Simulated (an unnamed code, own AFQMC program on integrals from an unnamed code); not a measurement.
**The molybdenum atom (quintet): quantum Monte Carlo beside coupled cluster, def2-TZVPP**

Aim: compute the molybdenum atom (quintet) with auxiliary-field quantum Monte Carlo on the same integrals as coupled cluster, and set the energies side by side.

Program: unnamed code, Gaussian basis, and an in-house AFQMC program on its integrals; all values are calculated. These are calculated values, not measurements.

To be run: CCSD(T) on UHF; PBE (unrestricted); CCSDT(Q) on UHF; r2SCAN (unrestricted); CCSD(T) on UHF; PBE0 (unrestricted); B3LYP (unrestricted); wB97M-V (unrestricted); B2PLYP (unrestricted); Phaseless AFQMC, CISD trial on UHF; CCSD(T) on ROHF; CCSDT(Q) on ROHF; Phaseless AFQMC, CISD trial on ROHF.

1 further run of the same task is left out (it didn't finish).

## Step 1: The atom

A free atom, in its lowest state of this spin that the program finds. No spin-orbit coupling is included. Elements past krypton take def2 core potentials.

1 atom, charge 0, spin multiplicity 5.

## Step 2: CCSD(T) on UHF

The input, in.yaml:

```yaml
crystal:
  periodic: [false, false, false]
  atoms:
    - {symbol: Mo, position_ang: [0.000000, 0.000000, 0.000000]}
basis:
  gaussian: {orbitals: def2-TZVPP}
magnetization: {spin_polarized: true, initial_magnetization: 4}
correlation: {method: ccsd_t, electrons: outside_noble_gas, hamiltonian_folder: ham}
```

Run with:

```sh
> dft run in.yaml --threads 1 --pin off --events-out ev --progress --plain --max-ram 16896MiB --backend cuda --devices 0, --max-vram 18GiB
```

What it wrote, cut to the lines that bear on the results:

```text
Functional definition: HF
  name "HF"
  cite "Fock, Z. Phys. 61, 126 (1930) doi:10.1007/BF01340294"
  parent pbe
[...]
376 factors; integrals over basis functions are off by at most 1.9e-4 eV
[...]
mean field -1837.11325904 eV, -67.5126670295 hartree, gradient 2.4e-6 eV, S^2 7.001596; 20 other end points of the search recorded, 0 dependent functions left out
determinant -1837.11325904 eV, -67.5126670295 hartree, with singles and doubles -1840.00821094 eV, -67.6190545497 hartree
determinant -1836.38603491 eV, -67.4859420359 hartree, with singles and doubles -1839.25919626 eV, -67.5915287679 hartree
determinant -1836.36939374 eV, -67.4853304840 hartree, with singles and doubles -1839.26087156 eV, -67.5915903342 hartree
determinant -1836.29408764 eV, -67.4825630359 hartree, with singles and doubles -1839.60274523 eV, -67.6041539599 hartree
determinant -1835.49053649 eV, -67.4530330760 hartree, with singles and doubles -1838.37198933 eV, -67.5589245147 hartree
determinant -1835.09859776 eV, -67.4386295933 hartree, with singles and doubles -1838.12499643 eV, -67.5498476928 hartree
determinant -1835.01040170 eV, -67.4353884476 hartree, with singles and doubles -1838.09359313 eV, -67.5486936429 hartree
determinant -1837.11325904 eV, -67.5126670295 hartree, with singles and doubles -1840.06528046 eV, -67.6211518160 hartree
determinant -1836.29408764 eV, -67.4825630359 hartree, with singles and doubles -1839.80235049 eV, -67.6114893177 hartree
4 core orbitals not correlated: weight in the atoms' cores, before any rotation towards them, 1.000 or more for the frozen orbitals, at most 0.000 for the correlated occupied ones
reference -1837.11325904 eV, -67.5126670295 hartree; 5, 1 occupied and 47, 51 virtual orbitals, 376 factors
second order -2.28532255 eV of doubles, -0.00000000 eV of singles
cycle   1  -2.95202081 eV  change    6.2e-7 eV  update   2.0e-6
[...]
cycle   3  -2.95201880 eV  change    4.8e-7 eV  update   8.0e-7
perturbative correction -0.71514478 eV, -0.0262810859 hartree
WARN: the results are in doubt because among natural orbitals the method converges to other amplitudes
Total energy: -1840.78042262 eV, -67.6474328055 hartree
In doubt: among natural orbitals the method converges to other amplitudes
```

Run time: 4.5 s. Hardware: 1 × NVIDIA H100 80GB HBM3 with 1 thread of AMD EPYC 7R13 (Zen 3), shared host; peak host memory 1.6 GiB.

From the report: ⟨S²⟩ of the determinant 7.002 (pure quintet: 6.00); correlation -3.6672 eV; T1 0.044; largest double amplitude 0.33. The determinant is far from a pure spin state, so its energy mixes those of several spin states (harmless only where they are near-degenerate, as at dissociation). Mind the lines of doubt at the end of the log.

This run also writes the integrals to the folder ham.

## Step 3: PBE (unrestricted)

The input, in.yaml:

```yaml
crystal:
  periodic: [false, false, false]
  atoms:
    - {symbol: Mo, position_ang: [0.000000, 0.000000, 0.000000]}
basis:
  gaussian: {orbitals: def2-TZVPP}
magnetization: {spin_polarized: true, initial_magnetization: 4}
hamiltonian: {xc: {name: PBE}}
output: {orbitals: {seedname: orbitals}}
```

Run with:

```sh
> dft run in.yaml --threads 1 --pin off --events-out ev --progress --plain --max-ram 5632MiB --backend cpu
```

What it wrote, cut to the lines that bear on the results:

```text
Functional definition: PBE
  name "PBE"
  cite "Perdew, Burke & Ernzerhof, Phys. Rev. Lett. 77, 3865 (1996) doi:10.1103/PhysRevLett.77.3865"
  parent pbe
[...]
299 factors; their error is unknown
[...]
mean field -1852.47654403 eV, -68.0772573394 hartree, gradient 2.4e-5 eV, S^2 6.924696; 9 other end points of the search recorded, 0 dependent functions left out
reference -1852.47657023 eV, -68.0772583023 hartree; 9, 5 occupied and 47, 51 virtual orbitals, 299 factors
Total energy: -1852.47657023 eV, -68.0772583023 hartree
```

Run time: 8.5 s. Hardware: 1 thread of AMD EPYC 7R13 (Zen 3), shared host; peak memory 1.6 GiB.

From the report: ⟨S²⟩ of the determinant 6.925 (pure quintet: 6.00). The determinant is far from a pure spin state, so its energy mixes those of several spin states (harmless only where they are near-degenerate, as at dissociation).

## Step 4: CCSDT(Q) on UHF

in.yaml, as its differences from that of step 3:

```diff
@@ -7,3 +7,2 @@
 magnetization: {spin_polarized: true, initial_magnetization: 4}
-hamiltonian: {xc: {name: PBE}}
-output: {orbitals: {seedname: orbitals}}
+correlation: {method: ccsdt_q, electrons: outside_noble_gas}
```

Run with:

```sh
> dft run in.yaml --threads 1 --pin off --events-out ev --progress --plain --max-ram 16896MiB --backend cuda --devices 0, --max-vram 18GiB
```

What it wrote, cut to the lines that bear on the results:

```text
Functional definition: HF
  name "HF"
  cite "Fock, Z. Phys. 61, 126 (1930) doi:10.1007/BF01340294"
  parent pbe
[...]
584 factors; integrals over basis functions are off by at most 1.1e-7 eV
[...]
mean field -1837.11325508 eV, -67.5126668840 hartree, gradient 2.1e-6 eV, S^2 7.001596; 20 other end points of the search recorded, 0 dependent functions left out
determinant -1837.11325508 eV, -67.5126668840 hartree, with singles and doubles -1840.00845907 eV, -67.6190636684 hartree
determinant -1836.38603458 eV, -67.4859420235 hartree, with singles and doubles -1839.27276464 eV, -67.5920273965 hartree
determinant -1836.36939339 eV, -67.4853304711 hartree, with singles and doubles -1839.26230725 eV, -67.5916430946 hartree
determinant -1836.29408768 eV, -67.4825630374 hartree, with singles and doubles -1839.60905778 eV, -67.6043859418 hartree
[...]
determinant -1837.11325508 eV, -67.5126668840 hartree, with singles and doubles -1840.06527424 eV, -67.6211515871 hartree
determinant -1836.29408768 eV, -67.4825630374 hartree, with singles and doubles -1839.80234861 eV, -67.6114892486 hartree
4 core orbitals not correlated: weight in the atoms' cores, before any rotation towards them, 1.000 or more for the frozen orbitals, at most 0.000 for the correlated occupied ones
reference -1837.11325508 eV, -67.5126668840 hartree; 5, 1 occupied and 47, 51 virtual orbitals, 584 factors
second order -2.28532634 eV of doubles, -0.00000000 eV of singles
cycle   1  -2.50077291 eV  change   -2.2e-1 eV  update   7.0e-2
[...]
perturbative correction -0.01037916 eV, -0.0003814271 hartree
the amplitudes ended above the screening CCSD energy; trying again from the screening CCSD amplitudes
[...]
cycle  21  -3.76811268 eV  change    1.4e-7 eV  update   1.8e-7
WARN: the amplitudes ended 0.491 eV above the screening CCSD of this reference; a lower solution may exist
Total energy: -1839.58487434 eV, -67.6034972166 hartree
```

It took 6.5 s on 1 × NVIDIA H100 80GB HBM3 with 1 thread of AMD EPYC 7R13 (Zen 3), shared host; peak host memory 1.6 GiB.

From the report: ⟨S²⟩ of the determinant 7.002 (pure quintet: 6.00); correlation -2.4716 eV; T1 0.019; largest double amplitude 0.19. The determinant is far from a pure spin state, so its energy mixes those of several spin states (harmless only where they are near-degenerate, as at dissociation). The report marks this result as in doubt.

## Step 5: r2SCAN (unrestricted)

in.yaml, as its differences from that of step 4:

```diff
@@ -7,2 +7,2 @@
 magnetization: {spin_polarized: true, initial_magnetization: 4}
-correlation: {method: ccsdt_q, electrons: outside_noble_gas}
+hamiltonian: {xc: {name: r2SCAN}}
```

Run with:

```sh
> dft run in.yaml --threads 1 --pin off --events-out ev --progress --plain --max-ram 5632MiB --backend cpu
```

What it wrote, cut to the lines that bear on the results:

```text
Functional definition: r2SCAN
  name "r2SCAN"
  cite "Furness, Kaplan, Ning, Perdew & Sun, J. Phys. Chem. Lett. 11, 8208 (2020) doi:10.1021/acs.jpclett.0c02405"
  cite "Furness, Kaplan, Ning, Perdew & Sun, J. Phys. Chem. Lett. 11, 9248 (2020) doi:10.1021/acs.jpclett.0c03077"
  parent r2scan
[...]
299 factors; their error is unknown
[...]
mean field -1853.12913370 eV, -68.1012395676 hartree, gradient 1.7e-5 eV, S^2 6.930744; 10 other end points of the search recorded, 0 dependent functions left out
reference -1853.12915626 eV, -68.1012403964 hartree; 9, 5 occupied and 47, 51 virtual orbitals, 299 factors
Total energy: -1853.12915626 eV, -68.1012403964 hartree
```

It took 16 s on 1 thread of AMD EPYC 7R13 (Zen 3), shared host; peak memory 1.6 GiB.

From the report: ⟨S²⟩ of the determinant 6.931 (pure quintet: 6.00). The determinant is far from a pure spin state, so its energy mixes those of several spin states (harmless only where they are near-degenerate, as at dissociation).

## Step 6: CCSD(T) on UHF

The input, in.yaml:

```yaml
crystal:
  periodic: [false, false, false]
  atoms:
    - {symbol: Mo, position_ang: [0.000000, 0.000000, 0.000000]}
basis:
  gaussian: {orbitals: "def2-QZVPP.json"}
magnetization: {spin_polarized: true, initial_magnetization: 4}
correlation: {method: ccsd_t, electrons: outside_noble_gas}
```

Run with:

```sh
> dft run in.yaml --threads 1 --pin off --events-out ev --progress --plain --max-ram 16896MiB --backend cuda --devices 0, --max-vram 18GiB
```

What it wrote, cut to the lines that bear on the results:

```text
Functional definition: HF
  name "HF"
  cite "Fock, Z. Phys. 61, 126 (1930) doi:10.1007/BF01340294"
  parent pbe
[...]
544 factors; integrals over basis functions are off by at most 1.5e-4 eV
[...]
mean field -1837.14310739 eV, -67.5137639361 hartree, gradient 4.8e-7 eV, S^2 7.001465; 21 other end points of the search recorded, 0 dependent functions left out
determinant -1837.14310739 eV, -67.5137639361 hartree, with singles and doubles -1840.14989852 eV, -67.6242614723 hartree
determinant -1836.40922284 eV, -67.4867941763 hartree, with singles and doubles -1839.42267206 eV, -67.5975363928 hartree
determinant -1836.39232015 eV, -67.4861730140 hartree, with singles and doubles -1839.42511411 eV, -67.5976261363 hartree
determinant -1836.35154088 eV, -67.4846744035 hartree, with singles and doubles -1839.78494869 eV, -67.6108498134 hartree
[...]
determinant -1834.98417446 eV, -67.4344246145 hartree, with singles and doubles -1838.13597387 eV, -67.5502511065 hartree
determinant -1837.14310739 eV, -67.5137639361 hartree, with singles and doubles -1840.20895167 eV, -67.6264316355 hartree
determinant -1836.35154088 eV, -67.4846744035 hartree, with singles and doubles -1839.93942655 eV, -67.6165267701 hartree
4 core orbitals not correlated: weight in the atoms' cores, before any rotation towards them, 1.000 or more for the frozen orbitals, at most 0.000 for the correlated occupied ones
reference -1837.14310739 eV, -67.5137639361 hartree; 5, 1 occupied and 72, 76 virtual orbitals, 544 factors
second order -2.44946018 eV of doubles, -0.00000000 eV of singles
cycle   1  -3.06584500 eV  change   -7.1e-7 eV  update   6.3e-6
[...]
cycle   4  -3.06584910 eV  change   -4.7e-7 eV  update   1.7e-6
perturbative correction -0.66450522 eV, -0.0244201163 hartree
WARN: the results are in doubt because among natural orbitals the method converges to other amplitudes
Total energy: -1840.87346170 eV, -67.6508519286 hartree
In doubt: among natural orbitals the method converges to other amplitudes
```

Run time: 15 s. Hardware: 1 × NVIDIA H100 80GB HBM3 with 1 thread of AMD EPYC 7R13 (Zen 3), shared host; peak host memory 1.6 GiB.

From the report: ⟨S²⟩ of the determinant 7.001 (pure quintet: 6.00); correlation -3.7304 eV; T1 0.048; largest double amplitude 0.24. The determinant is far from a pure spin state, so its energy mixes those of several spin states (harmless only where they are near-degenerate, as at dissociation). The program marks this result as in doubt; its last lines say why.

## Step 7: PBE0 (unrestricted)

The input, in.yaml:

```yaml
crystal:
  periodic: [false, false, false]
  atoms:
    - {symbol: Mo, position_ang: [0.000000, 0.000000, 0.000000]}
basis:
  gaussian: {orbitals: def2-TZVPP}
magnetization: {spin_polarized: true, initial_magnetization: 4}
hamiltonian: {xc: {name: PBE0}}
output: {orbitals: {seedname: orbitals}}
```

Run with:

```sh
> dft run in.yaml --threads 1 --pin off --events-out ev --progress --plain --max-ram 5632MiB --backend cpu
```

What it wrote, cut to the lines that bear on the results:

```text
Functional definition: PBE0
  name "PBE0"
  cite "Adamo & Barone, J. Chem. Phys. 110, 6158 (1999) doi:10.1063/1.478522"
  cite "Perdew, Burke & Ernzerhof, Phys. Rev. Lett. 77, 3865 (1996) doi:10.1103/PhysRevLett.77.3865"
  parent pbe
[...]
369 factors; their error is unknown
[...]
mean field -1851.79058278 eV, -68.0520487284 hartree, gradient 6.2e-6 eV, S^2 6.916147; 20 other end points of the search recorded, 0 dependent functions left out
reference -1851.79060240 eV, -68.0520494495 hartree; 9, 5 occupied and 47, 51 virtual orbitals, 369 factors
Total energy: -1851.79060240 eV, -68.0520494495 hartree
```

It took 5.5 s on 1 thread of AMD EPYC 7R13 (Zen 3), shared host; peak memory 1.6 GiB.

From the report: ⟨S²⟩ of the determinant 6.916 (pure quintet: 6.00). The determinant is far from a pure spin state, so its energy mixes those of several spin states (harmless only where they are near-degenerate, as at dissociation).

## Step 8: B3LYP (unrestricted)

in.yaml, as its differences from that of step 7:

```diff
@@ -7,3 +7,2 @@
 magnetization: {spin_polarized: true, initial_magnetization: 4}
-hamiltonian: {xc: {name: PBE0}}
-output: {orbitals: {seedname: orbitals}}
+hamiltonian: {xc: {name: B3LYP}}
```

Launched as before.

What it wrote, cut to the lines that bear on the results:

```text
Functional definition: B3LYP
  name "B3LYP"
  cite "Stephens, Devlin, Chabalowski & Frisch, J. Phys. Chem. 98, 11623 (1994) doi:10.1021/j100096a001"
  cite "Becke, Phys. Rev. A 38, 3098 (1988) doi:10.1103/PhysRevA.38.3098"
  cite "Lee, Yang & Parr, Phys. Rev. B 37, 785 (1988) doi:10.1103/PhysRevB.37.785"
  cite "Vosko, Wilk & Nusair, Can. J. Phys. 58, 1200 (1980) doi:10.1139/p80-159"
[...]
362 factors; their error is unknown
[...]
mean field -1852.69388666 eV, -68.0852445336 hartree, gradient 2.4e-6 eV, S^2 7.000124; 16 other end points of the search recorded, 0 dependent functions left out
reference -1852.69403090 eV, -68.0852498346 hartree; 9, 5 occupied and 47, 51 virtual orbitals, 362 factors
Total energy: -1852.69403090 eV, -68.0852498346 hartree
```

Wall time 11 s (1 thread of AMD EPYC 7R13 (Zen 3), shared host); peak memory 1.6 GiB.

From the report: ⟨S²⟩ of the determinant 7.000 (pure quintet: 6.00). The determinant is far from a pure spin state, so its energy mixes those of several spin states (harmless only where they are near-degenerate, as at dissociation).

## Step 9: wB97M-V (unrestricted)

in.yaml, as its differences from that of step 8:

```diff
@@ -7,2 +7,3 @@
 magnetization: {spin_polarized: true, initial_magnetization: 4}
-hamiltonian: {xc: {name: B3LYP}}
+hamiltonian: {xc: {name: wB97M-V}}
+output: {orbitals: {seedname: orbitals}}
```

Same command.

What it wrote, cut to the lines that bear on the results:

```text
Functional definition: wB97M-V
  name "wB97M-V"
  cite "Mardirossian & Head-Gordon, J. Chem. Phys. 144, 214110 (2016) doi:10.1063/1.4952647"
  cite "Becke, J. Chem. Phys. 107, 8554 (1997) doi:10.1063/1.475007"
  cite "Vydrov & Van Voorhis, J. Chem. Phys. 133, 244103 (2010) doi:10.1063/1.3521275"
  # Of w^i u^j: cxij and so on, Table III.
[...]
  gx(w, u) = 1 - cx + cx01*u + cx10*w
  gss(w, u) = css00 + css04*u^4 + css10*w + css20*w^2 + css43*w^4*u^3
  gos(w, u) = cos00 + cos10*w + (cos20 + cos21*u)*w^2 + (cos60 + cos61*u)*w^6
[...]
      + integral(e_c_pw_mod_opposite_spin*gos(b97_w_opposite, b97_u_opposite)) + vv10(b, c)
326 factors; their error is unknown
73 factors; integrals over basis functions are off by at most 1.3e-4 eV
[...]
mean field -1849.88683845 eV, -67.9820874147 hartree, gradient 8.9e-7 eV, S^2 7.000373; 6 other end points of the search recorded, 0 dependent functions left out
reference -1849.88686622 eV, -67.9820884351 hartree; 9, 5 occupied and 47, 51 virtual orbitals, 326 factors
Total energy: -1849.88686622 eV, -67.9820884351 hartree
```

Wall time 13 s (1 thread of AMD EPYC 7R13 (Zen 3), shared host); peak memory 1.6 GiB.

From the report: ⟨S²⟩ of the determinant 7.000 (pure quintet: 6.00). The determinant is far from a pure spin state, so its energy mixes those of several spin states (harmless only where they are near-degenerate, as at dissociation).

## Step 10: B2PLYP (unrestricted)

in.yaml, as its differences from that of step 9:

```diff
@@ -7,3 +7,3 @@
 magnetization: {spin_polarized: true, initial_magnetization: 4}
-hamiltonian: {xc: {name: wB97M-V}}
-output: {orbitals: {seedname: orbitals}}
+hamiltonian: {xc: {name: B2PLYP}}
+correlation: {electrons: outside_noble_gas}
```

Launched as before.

What it wrote, cut to the lines that bear on the results:

```text
Functional definition: B2PLYP
  name "B2PLYP"
  cite "Grimme, J. Chem. Phys. 124, 034108 (2006) doi:10.1063/1.2148954"
  cite "Becke, Phys. Rev. A 38, 3098 (1988) doi:10.1103/PhysRevA.38.3098"
  cite "Lee, Yang & Parr, Phys. Rev. B 37, 785 (1988) doi:10.1103/PhysRevB.37.785"
[...]
376 factors; integrals over basis functions are off by at most 1.9e-4 eV
[...]
mean field -1846.51695773 eV, -67.8582465825 hartree, gradient 1.6e-6 eV, S^2 7.000385; 5 other end points of the search recorded, 0 dependent functions left out
4 core orbitals not correlated: weight in the atoms' cores, before any rotation towards them, 1.000 or more for the frozen orbitals, at most 0.000 for the correlated occupied ones
reference -1846.51704619 eV, -67.8582498334 hartree; 5, 1 occupied and 47, 51 virtual orbitals, 376 factors
second order -2.95932340 eV of doubles, -0.00000000 eV of singles
Total energy: -1847.31606351 eV, -67.8876131782 hartree
```

Wall time 4.6 s (1 thread of AMD EPYC 7R13 (Zen 3), shared host); peak memory 1.6 GiB.

From the report: ⟨S²⟩ of the determinant 7.000 (pure quintet: 6.00). The determinant is far from a pure spin state, so its energy mixes those of several spin states (harmless only where they are near-degenerate, as at dissociation).

## Step 11: Phaseless AFQMC, CISD trial on UHF

It reads the integrals that the CCSD(T) run on this determinant wrote.

Run with:

```sh
> afqmc ham --method phaseless --trial cisd --walkers 4000 --populations 20 --least-time 60 --time-step 0.005 --steps-per-block 50 --equilibration-blocks 40 --max-blocks 4000 --target-error 0.00015 --factor-cut 1e-05 --start spin_pure --seed 6889 --release-times 0.24,0.6,1.2,2,3,4.2 --release-step 0.04 --release-every 3 --taylor-order 6
```

What it wrote:

```text
orbitals 52  electrons 5 1  factors 376 of 376
reference energy -67.51266703 Eh
CCSD correlation -0.10848477 Eh in 16 cycles, weight of the determinant in the CISD state 0.5712
energy of the start -67.642736 Eh
 block  time / (1/Eh)  mean weight  energy / Eh
     1     0.250  0.9993  -67.620258
     2     0.500  0.9996  -67.611826
     3     0.750  0.9999  -67.607397
     4     1.000  1.0000  -67.605651
     5     1.250  0.9999  -67.604087
     6     1.500  1.0001  -67.604526
     7     1.750  0.9999  -67.604615
     8     2.000  1.0000  -67.604087
     9     2.250  1.0001  -67.603848
    10     2.500  1.0001  -67.603893
    13     3.250  1.0002  -67.604290
    17     4.250  0.9998  -67.603707
    21     5.250  0.9996  -67.603650
    25     6.250  1.0000  -67.604219
    29     7.250  1.0003  -67.603514
    33     8.250  1.0001  -67.605024
    37     9.250  0.9998  -67.604507
    41    10.250  1.0001  -67.604300
    45    11.250  1.0000  -67.603967
    49    12.250  1.0001  -67.604390
    53    13.250  0.9997  -67.604072
    57    14.250  1.0002  -67.604640
    61    15.250  1.0001  -67.604595
    65    16.250  1.0001  -67.603819
    69    17.250  1.0000  -67.605452
    73    18.250  0.9998  -67.605394
    77    19.250  1.0002  -67.604069
    81    20.250  0.9999  -67.603629
    85    21.250  1.0000  -67.604817
    89    22.250  0.9998  -67.604390
    93    23.250  0.9998  -67.603645
    97    24.250  1.0002  -67.604042
   101    25.250  1.0001  -67.603250
   105    26.250  0.9995  -67.603469
   109    27.250  1.0001  -67.603248
   113    28.250  0.9998  -67.602354
   117    29.250  0.9994  -67.603777
   121    30.250  0.9998  -67.605237
   125    31.250  1.0001  -67.603860
   129    32.250  0.9998  -67.604799
   133    33.250  0.9998  -67.603603
   137    34.250  0.9997  -67.604005
   141    35.250  0.9999  -67.604452
   145    36.250  1.0001  -67.604344
   149    37.250  1.0000  -67.605098
   153    38.250  0.9996  -67.604273
   157    39.250  1.0003  -67.603674
   161    40.250  0.9999  -67.605110
   165    41.250  1.0003  -67.603888
   169    42.250  0.9996  -67.604416
   173    43.250  1.0008  -67.601833
   177    44.250  0.9998  -67.603965
error from the spread of 20 populations
released: time / (1/Eh)  energy / Eh  error  mean overlap
  0.24  -67.603842  0.000096  1.0003
  0.60  -67.603559  0.000089  1.0004
  1.20  -67.603831  0.000222  0.9962
  2.00  -67.603773  0.000180  0.9916
  3.00  -67.604267  0.000190  0.9893
  4.20  -67.604683  0.000206  0.9867
energy -67.604187 +/- 0.000070 Eh
```

Energy -1839.6036 ± 0.0019 eV. Caveats: constraint bias not in the error; other amplitudes.

(Part 1 of 2 ends here.)
